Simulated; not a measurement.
# MoS2: a line through an energy map, part 2 of 2

One line of a two-coordinate grid on MoS₂ (R3m, No. 160; 3 atoms in the cell): lattice constant a (and b) is varied, at lattice constant c = 13.30 Å.

DFT LDA+D3(BJ), scalar-relativistic, plane waves, PAW. The steps go on from the part before.

### 6 The run at (3.140 Å, 13.30 Å)

input.yaml

```yaml
crystal:
  lattice:
    - [1.57015, 0.9065265252, 4.4338]
    - [-1.57015, 0.9065265252, 4.4338]
    - [0.0, -1.8130530503, 4.4338]
  atoms:
    - { symbol: Mo, position: [6.75998e-05, 6.75998e-05, 6.75998e-05] }
    - { symbol: S, position: [0.7581661549, 0.7581661549, 0.7581661549] }
    - { symbol: S, position: [0.5750662452, 0.5750662452, 0.5750662452] }
basis:
  ecutwfc: 420
kpoints:
  mp_grid: { grid: [12, 12, 12] }
hamiltonian:
  xc: lda
  pseudopotentials: { kind: paw, paw: { folder: soft_1 } }
  dispersion: d3bj
scf:
  occupations: { method: gaussian, width: 0.03 }
output:
  forces: true
  stress: true
  eigenvalues: true
  write_density: true
  write_potential: true
  elf: true
  volumetric_format: npy
```

The run is started by

```bash
$ dft run input.yaml --threads 1 --pin off --max-ram 2048MiB --backend cpu --events-out ev --progress --plain --runs-dir out
```

The log of the run:

```text
Warning: <dir> the record states the generating functional pbe (its physics header spells it `PBE`), which answers neither for hamiltonian.xc's functional nor for the lda family's — results may be inconsistent (PPs are generated against a specific XC)
Warning: <dir> the record states the generating functional pbe (its physics header spells it `PBE`), which answers neither for hamiltonian.xc's functional nor for the lda family's — results may be inconsistent (PPs are generated against a specific XC)
Warning: the engine holds no damping parameters fitted to this dispersion correction and functional, so the run takes those fitted to pbe (hamiltonian.dispersion, under Limitations)
Warning: RAYON_NUM_THREADS=1 ignored (pool sized by the plan → 1); use --threads N
basis.fft_grid_basis auto: the FFT boxes are laid along the combinations [[1, -1, 0], [0, 1, 0], [0, -1, 1]] of the cell's own vectors, 3.140, 4.790 and 3.140 Å long. The dense box has 24×36×24 points. Along the cell's own vectors, as sized, it would have 36×36×36, 2.25 times as many. Of the 6 symmetry operations that the crystal satisfies within crystal.symmetry.tolerance (time reversal apart; of a slab, those that keep its plane) the dense box along the cell's own vectors carries 6, and the one as laid loses 4 of those. basis.fft_grid_basis: typed keeps the cell's own vectors: state it where this run's energies or levels are differenced outside the engine with another run's, or held beside a run that keeps those vectors. Those combinations have planes normal to reciprocal vector 3, as the cell's own vectors have. Each planar average written beside output.write_density, output.write_potential has a row for each plane of the box: 24. The volumetric files lie along those combinations, not along the cell's own vectors: a cube or XSF file states them, and fields.json those of NumPy files.
Engine: dft, aarch64-unknown-linux-gnu
Pseudopotentials: kind: paw
Pseudopotential: Mo, paw, valence charge 14, recommended cutoff 420 eV (normal), <dir>
Pseudopotential: S, paw, valence charge 6, recommended cutoff 420 eV (normal), <dir>
Functional definition: SPW92
  exchange = slater_x
  correlation = pw_c
Crystal: 3 atoms, lattice volume = 37.866 Å³
Basis set: ecut = 420 eV, 717 PW (Γ), FFT grids on a1−a2, a2, −a2+a3
Bands: 17, of which v1, the nominal top of the filled ones, is band 13 counted from 1 (12 counted from 0)
Symmetry: 6 space group operations
Space group: R3m (ITA 160), of the structure as read, at distance tolerance 3.4e-5 Å
k-points: 189 of 1728 (time reversal used)
Non-local potential: Mo, projectors of the file, l = 0: 3, l = 1: 2, l = 2: 2, l = 3: 1
Non-local potential: S, projectors of the file, l = 0: 2, l = 1: 2, l = 2: 1
PAW form: soft (Blöchl's): semilocal exchange-correlation on the pseudo side does not see the compensation charge
PAW frozen core: Mo, regenerated for the run's functional, and the local potential with it (the file was generated under x = pbe(κ = 0.804, μ = 0.2195149727645171), c = pbe(β = 0.06672455060314922))
PAW frozen core: S, regenerated for the run's functional, and the local potential with it (the file was generated under x = pbe(κ = 0.804, μ = 0.2195149727645171), c = pbe(β = 0.06672455060314922))
PAW one-centre angular grid: Mo, 590 points (default); XC on 64 Gauss nodes
PAW one-centre angular grid: S, 110 points (default); XC on 64 Gauss nodes
Initial density: superposition of atomic densities (chi_scale 0.1, normalization cell, long waves kept (reshape's long-wave potential 0.00 eV rms))
Initial wavefunctions: pseudopotential atomic-orbital guess
Functional: x = slater, c = lda
SCF iter   1: F=—  HF=-6583.988506 eV  |F-HF|=—  |Δ(HF+E_count)|=         —  Δρ=6.98e-2  dr2=1.87e0  ethr=3.10e-3  ⟨swp⟩=6.6  Hψ=20465  notcnv=0
preconditioner: auto → Kerker (q_TF=auto, 2.563 Å⁻¹)  [metal: Δε(μ)=0.023 eV  Ē_g=10.205 eV  σ=0.030 eV  W_gap=0.40  n_scr=14 (ndim 8)  ℏωp=25.6 eV  f_vac=0.000  D(μ)=0.84/eV (n_scr^D=2)]
SCF iter   2: F=—  HF=-6583.510170 eV  |F-HF|=—  |Δ(HF+E_count)|=   4.78e-1  Δρ=3.45e-2  dr2=5.72e-1  ethr=3.10e-3  ⟨swp⟩=2.7  Hψ=6801  notcnv=0  defer=26
SCF iter   3: F=—  HF=-6583.352343 eV  |F-HF|=—  |Δ(HF+E_count)|=   1.58e-1  Δρ=1.18e-2  dr2=7.34e-2  ethr=2.20e-3  ⟨swp⟩=2.7  Hψ=5192  notcnv=0  defer=26
SCF iter   4: F=—  HF=-6583.330064 eV  |F-HF|=—  |Δ(HF+E_count)|=   2.23e-2  Δρ=3.15e-3  dr2=5.06e-3  ethr=2.82e-4  ⟨swp⟩=3.0  Hψ=5870  notcnv=0  defer=26
SCF iter   5: F=—  HF=-6583.328964 eV  |F-HF|=—  |Δ(HF+E_count)|=   1.10e-3  Δρ=5.99e-4  dr2=1.98e-4  ethr=1.94e-5  ⟨swp⟩=2.6  Hψ=5223  notcnv=0  defer=26
SCF iter   6: F=—  HF=-6583.328949 eV  |F-HF|=—  |Δ(HF+E_count)|=   1.56e-5  Δρ=1.64e-4  dr2=1.11e-5  ethr=7.63e-7  ⟨swp⟩=2.4  Hψ=5108  notcnv=0  defer=26
SCF iter   7: F=—  HF=-6583.328947 eV  |F-HF|=—  |Δ(HF+E_count)|=   2.10e-6  Δρ=3.41e-5  dr2=5.40e-7  ethr=4.28e-8  ⟨swp⟩=2.6  Hψ=5131  notcnv=0  defer=26
SCF iter   8: F=-6583.328947 eV  HF=-6583.328947 eV  |F-HF|=1.78e-8  |Δ(HF+E_count)|=   8.13e-8  Δρ=9.00e-6  dr2=3.18e-8  ethr=3.85e-10  ⟨swp⟩=13.4  Hψ=26297  notcnv=0
SCF 1 converged in 8 iterations: F = -6583.328947 eV  dr2 = 3.18e-8
SCF converged after 8 iterations
Free energy (F): -6583.328947 eV
Harris-Foulkes:  -6583.328947 eV  (|F-HF|=1.78e-8)
Internal energy: -6583.328678 eV  (E = F + TS)
E sigma→0 (E₀):  -6583.328812 eV
Entropy (-TS):   -0.000269 eV (-0.090 meV/atom)
Fermi energy:    17.612260 eV
--- Per-component energies (eV) ---
  E_band       = -6.502729
  E_kinetic    = 669.563977
  E_local      = -1289.853933  (includes V_loc(G=0)·N_el)
  E_nonlocal   = 228.885057
  E_hartree    = 486.452657
  E_xc         = -363.420142
  E_vxc        = -400.546470  (∫ρ·V_xc dr)
  E_paw        = -4256.689621  (= ΣΔE_a)
  E_vpaw       = -187.461102  (= ΣTr[D̂ρ^β])
  E_aug_tail   = 0.000044  (compensation charges beyond the density's cutoff)
  E_ewald      = -2057.211482
  E_disp       = -1.834445  (pairwise vdW)
  E_core_change = 0.779211  (= ΣΔE_core)
  E_smearing   = -0.000269  (= −TS)
  E_closure    = 0.000000  (closes the sum)
  Σ components = -6583.328947   (vs F -6583.328947, Δ=0.00e0)
--- Forces (eV/Å), atoms counted from 1 ---
  atom   1  Mo     0.00000000     0.00000000     0.55044130
  atom   2  S     -0.00000000     0.00000000     6.20757582
  atom   3  S      0.00000000    -0.00000000    -6.75800083
  max |Σ_I F_I| component: 1.63e-5 eV/Å
--- Stress (GPa, compression-positive) ---
       50.037305       0.000000       0.000000
        0.000000      50.037305       0.000000
        0.000000       0.000000     108.933323
  P = ⅓ Tr σ = 69.6693 GPa (696.693 kbar)
--- Band table (eV; the first three rows and the last of 189) ---
  k-point 0: bands = ["-43.7719", "-18.0963", "-18.0595", "-18.0595", "-0.2602", "5.4273", "7.4454", "11.4611", "11.4611", "13.2789", "13.2789", "18.0588", "18.7244", "18.7244", "20.1293", "21.5168", "21.5168"]
  k-point 1: bands = ["-43.7680", "-18.1025", "-18.0881", "-18.0684", "-0.1246", "5.3171", "7.5846", "11.3208", "11.6126", "13.0805", "13.2321", "17.6568", "18.4753", "18.9928", "20.4584", "21.1927", "21.3853"]
  k-point 2: bands = ["-43.7572", "-18.2183", "-18.0928", "-18.0658", "0.2587", "5.0535", "7.8959", "11.0349", "12.0449", "12.6264", "13.0557", "16.8629", "17.9899", "19.5952", "20.2160", "21.0598", "21.3687"]
  k-point 188: bands = ["-43.7718", "-18.1094", "-18.0597", "-18.0597", "1.1330", "2.0813", "11.2796", "11.2796", "11.7797", "13.6693", "13.6693", "14.6778", "19.1566", "19.3028", "19.3028", "20.3161", "20.3161"]
```

Run time: 30 s. Hardware: 1 thread of Arm Neoverse N1, shared host; peak memory 0.38 GiB.

The maps below are laid out on this run's own conventional cell (a, b, c = 3.140, 3.140, 13.301 Å).

Density in a lattice plane of the grid's cell (edges 3.14 and 13.30 Å, at 0.333 of the third edge), which holds Mo and S.

Ten even steps from ' ' (0.05 e/Å³) to '@' (6.92 e/Å³):
```
      ......
      ..  ..
        ..  
            
  ..        
  ..        
  ..        
  ..        
            
            
            
        ..  
      ++@@++
      --##--
            
            
        ..  
      ..  ..
      ......
  ..        
```
Columns run along the first of these edges and rows up along the second, over one cell in 6 and 20 even steps from the bottom left corner. Atoms in the plane (fractional): Mo at (0.67, 0.33), S at (0.67, 0.09), S at (0.67, 0.91).

ELF in the same plane.

Ten even steps from ' ' (0.01) to '@' (0.91):
```
==..==%%++%%
##..****  **
::  ::%%@@%%
==##==......
##%%##::  ::
::----::::::
::--::::::::
**##**::..::
**##**..  ..
..::..      
**##**--::::
**##++::==::
::--::##++##
::++--**##**
##%%##::::::
==**==......
::..::%%@@%%
##..****  **
==..==%%++%%
::==::::--::
```
Columns run along the first of these edges and rows up along the second, over one cell in 6 and 20 even steps from the bottom left corner. Atoms in the plane (fractional): Mo at (0.67, 0.33), S at (0.67, 0.09), S at (0.67, 0.91).

Both are smooth fields of the valence electrons: close to the nuclei they are not physical.

The highest ELF values outside the cores: 0.92 beside S, off the lines to its neighbours, 0.8 Å from S; 0.86 on the S–Mo line, 0.8 Å from S.

On the map this point reads 998 meV/atom.

### 7 Point (3.187 Å, 13.30 Å)

Edit input.yaml of step 6 so:

```diff
@@ -2,5 +2,5 @@
   lattice:
-    - [1.57015, 0.9065265252, 4.4338]
-    - [-1.57015, 0.9065265252, 4.4338]
-    - [0.0, -1.8130530503, 4.4338]
+    - [1.59335, 0.9199210514, 4.4338]
+    - [-1.59335, 0.9199210514, 4.4338]
+    - [0.0, -1.8398421028, 4.4338]
   atoms:
@@ -23,5 +23 @@
   eigenvalues: true
-  write_density: true
-  write_potential: true
-  elf: true
-  volumetric_format: npy
```

The run is started by

```bash
$ dft run input.yaml --threads 1 --pin off --max-ram 2048MiB --backend cpu --events-out ev --progress --plain --runs-dir out
```

The log of the run, shortened:

```text
Warning: <dir> the record states the generating functional pbe (its physics header spells it `PBE`), which answers neither for hamiltonian.xc's functional nor for the lda family's — results may be inconsistent (PPs are generated against a specific XC)
[...]
Warning: the engine holds no damping parameters fitted to this dispersion correction and functional, so the run takes those fitted to pbe (hamiltonian.dispersion, under Limitations)
Warning: RAYON_NUM_THREADS=1 ignored (pool sized by the plan → 1); use --threads N
[...]
[... 4 set-up lines as earlier in the session ...]
[...]
Crystal: 3 atoms, lattice volume = 38.993 Å³
Basis set: ecut = 420 eV, 753 PW (Γ), FFT grids on a1−a3, a2−a3, a3
Bands: 17, of which v1, the nominal top of the filled ones, is band 13 counted from 1 (12 counted from 0)
[... 2 set-up lines as earlier in the session ...]
k-points: 189 of 1728 (time reversal used)
[...]
SCF iter   1: F=—  HF=-6584.277611 eV  |F-HF|=—  |Δ(HF+E_count)|=         —  Δρ=6.87e-2  dr2=1.87e0  ethr=3.10e-3  ⟨swp⟩=6.5  Hψ=20284  notcnv=0
[...]
SCF iter   8: F=-6583.638466 eV  HF=-6583.638466 eV  |F-HF|=1.26e-8  |Δ(HF+E_count)|=   1.02e-7  Δρ=6.78e-6  dr2=2.62e-8  ethr=3.85e-10  ⟨swp⟩=8.5  Hψ=16841  notcnv=0
[...]
SCF converged after 8 iterations
Free energy (F): -6583.638466 eV
[...]
E sigma→0 (E₀):  -6583.638172 eV
Entropy (-TS):   -0.000587 eV (-0.196 meV/atom)
Fermi energy:    17.011807 eV
[...]
--- Forces (eV/Å), atoms counted from 1 ---
  atom   1  Mo    -0.00000000     0.00000000     0.54519051
  atom   2  S      0.00000000    -0.00000000     5.48808846
  atom   3  S     -0.00000000     0.00000000    -6.03323547
[...]
--- Stress (GPa, compression-positive) ---
       38.423220       0.000000       0.000000
        0.000000      38.423220       0.000000
        0.000000       0.000000      96.330051
  P = ⅓ Tr σ = 57.7255 GPa (577.255 kbar)
--- Band table (eV; the first three rows and the last of 189) ---
  k-point 0: bands = ["-44.3964", "-18.6885", "-18.6885", "-18.6692", "-0.6869", "4.8982", "7.0776", "10.9362", "10.9362", "12.7116", "12.7116", "17.5340", "18.0506", "18.0506", "19.4299", "20.7752", "20.7752"]
[...]
```

It took 22 s on 1 thread of Arm Neoverse N1, shared host; peak memory 0.39 GiB.

On the map this point reads 895 meV/atom.

### 8 What came out

This closing draws on all 2 parts.

```
lattice constant a (and b) (Å)  step  energy (meV/atom)  slope (meV/atom per Å)  pressure (GPa)  largest force on an atom (eV/Å)
                         3.001     3               1482                   −4538           115.2                             9.40
                         3.047     4               1289                   −3789            98.2                             8.46
                         3.094     5               1129                   −3132            83.1                             7.53
                         3.140     6                998                   −2511            69.7                             6.76
                         3.187     7                895                   −1956            57.7                             6.03
```

Energies count from the relaxed crystal. Slopes come from the forces (and the stress, where the cell changes), not from differences of energies.

What this shows: Along this line the energy keeps falling to 3.187 Å, the edge of the range. The highest point computed, at 3.001 Å, lies 587 meV/atom above the lowest. This is one cut through a surface in two coordinates; the map's lowest point lies off it. With the other coordinates free, the energies away from the reference would be the same or lower. The gap on the mesh closes on part of the grid.

The gaps are Kohn-Sham values of a semilocal functional, not quasiparticle or optical gaps. Such gaps usually fall short of the measured ones.
